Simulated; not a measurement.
# Ti3S4: one candidate structure, part 3 of 3

Aim: relax Ti3S4 from this start, structure listed in a database for this formula (P-3m1, No. 164), and see where it ends.

DFT PBE, scalar-relativistic, plane waves, PAW. The steps go on from the part before.

### 4 Changed: pseudopotentials.kind nc, ecutwfc left out

The input, input.yaml:

```yaml
crystal:
  lattice:
    - [3.4085968453, 0.0, 0.0]
    - [-1.7042984227, 2.9519314592, 0.0]
    - [0.0, 0.0, 12.6011130367]
  atoms:
    - { symbol: Ti, position: [0.3333333333, 0.6666666667, 0.2566259286] }
    - { symbol: Ti, position: [0.6666666667, 0.3333333333, 0.7433740714] }
    - { symbol: Ti, position: [0.0, 0.0, 0.5] }
    - { symbol: S, position: [0.3333333333, 0.6666666667, 0.8561822201] }
    - { symbol: S, position: [0.6666666667, 0.3333333333, 0.1438177799] }
    - { symbol: S, position: [0.6666666667, 0.3333333333, 0.3825293459] }
    - { symbol: S, position: [0.3333333333, 0.6666666667, 0.6174706541] }
kpoints:
  mp_grid: { grid: [12, 12, 4] }
hamiltonian:
  xc: pbe
  pseudopotentials: { kind: nc }
scf:
  occupations: { method: gaussian, width: 0.1 }
output:
  forces: true
  eigenvalues: true
  stress: true
```

Started as:

```console
dft run input.yaml --threads 1 --pin off --max-ram 2560MiB --backend cpu --events-out ev --progress --plain --runs-dir out
```

The program printed (excerpt; [...] marks lines left out):

```text
Warning: RAYON_NUM_THREADS=1 ignored (pool sized by the plan → 1); use --threads N
[...]
Pseudopotentials: kind: nc
Pseudopotential: Ti, nc, valence charge 12, recommended cutoff 1155 eV (normal), Ti.nc.paw
Pseudopotential: S, nc, valence charge 6, recommended cutoff 770 eV (normal), S.nc.paw (PseudoDojo's, or run here from an input of PseudoDojo's: the run reads no file of this project's for it)
Functional definition: PBE
[...]
Crystal: 7 atoms, lattice volume = 126.792 Å³
[...]
  atom   4  S     -0.00000000    -0.00000000    -0.00124665
  atom   5  S      0.00000000     0.00000000     0.00124665
  atom   6  S      0.00000000     0.00000000     0.00585024
  atom   7  S     -0.00000000     0.00000000    -0.00585024
[...]
--- Stress (GPa, compression-positive) ---
       -0.034571       0.000000       0.000000
        0.000000      -0.034571      -0.000000
        0.000000      -0.000000      -0.004113
  P = ⅓ Tr σ = -0.0244 GPa (-0.244 kbar)
--- Band table (eV; the first three rows and the last of 69) ---
[...]
```

Wall time 86 s (1 thread of Arm Neoverse V1, shared host); peak memory 1.1 GiB.

| run | ending | energy change | pressure (GPa) | gap (eV) | force (eV/Å) | cycles | time |
| --- | --- | --- | --- | --- | --- | --- | --- |
| step 3 | converged | - | 0.0 | 0.00 | 0.00 | - | 1.9 min |
| variant | converged | not comparable | 0.0 | 0.00 | 0.01 | 8 | 86 s |

After a change of potentials the difference of the totals has no physical meaning; pressure, gap, moments and forces, where computed, barely move.

### 5 Results

The summary covers parts 1 to 3. Changes of volume or cell count from the first structure of part 1.

Formation energies count from the elements, computed with the same settings in runs not shown here.

```
                          quantity                                                                        value
                              cell  a = 3.409 Å, b = 3.409 Å, c = 12.601 Å, α = 90.00°, β = 90.00°, γ = 120.00°
                       space group                                                              P-3m1 (No. 164)
                            volume                                                                18.11 Å³/atom
                   gap on the mesh                                                                 none (metal)
formation energy from the elements                                                               -1.227 eV/atom
```

In words: The space group stayed P-3m1, and from the first guess the volume went from 17.35 to 18.11 Å³/atom. With -1.23 eV/atom it lies under the elements, which doesn't yet make it stable against other compounds of them. Layers here are held mostly by dispersion, which this level lacks, so their spacing and the stiffness across them are unreliable there.
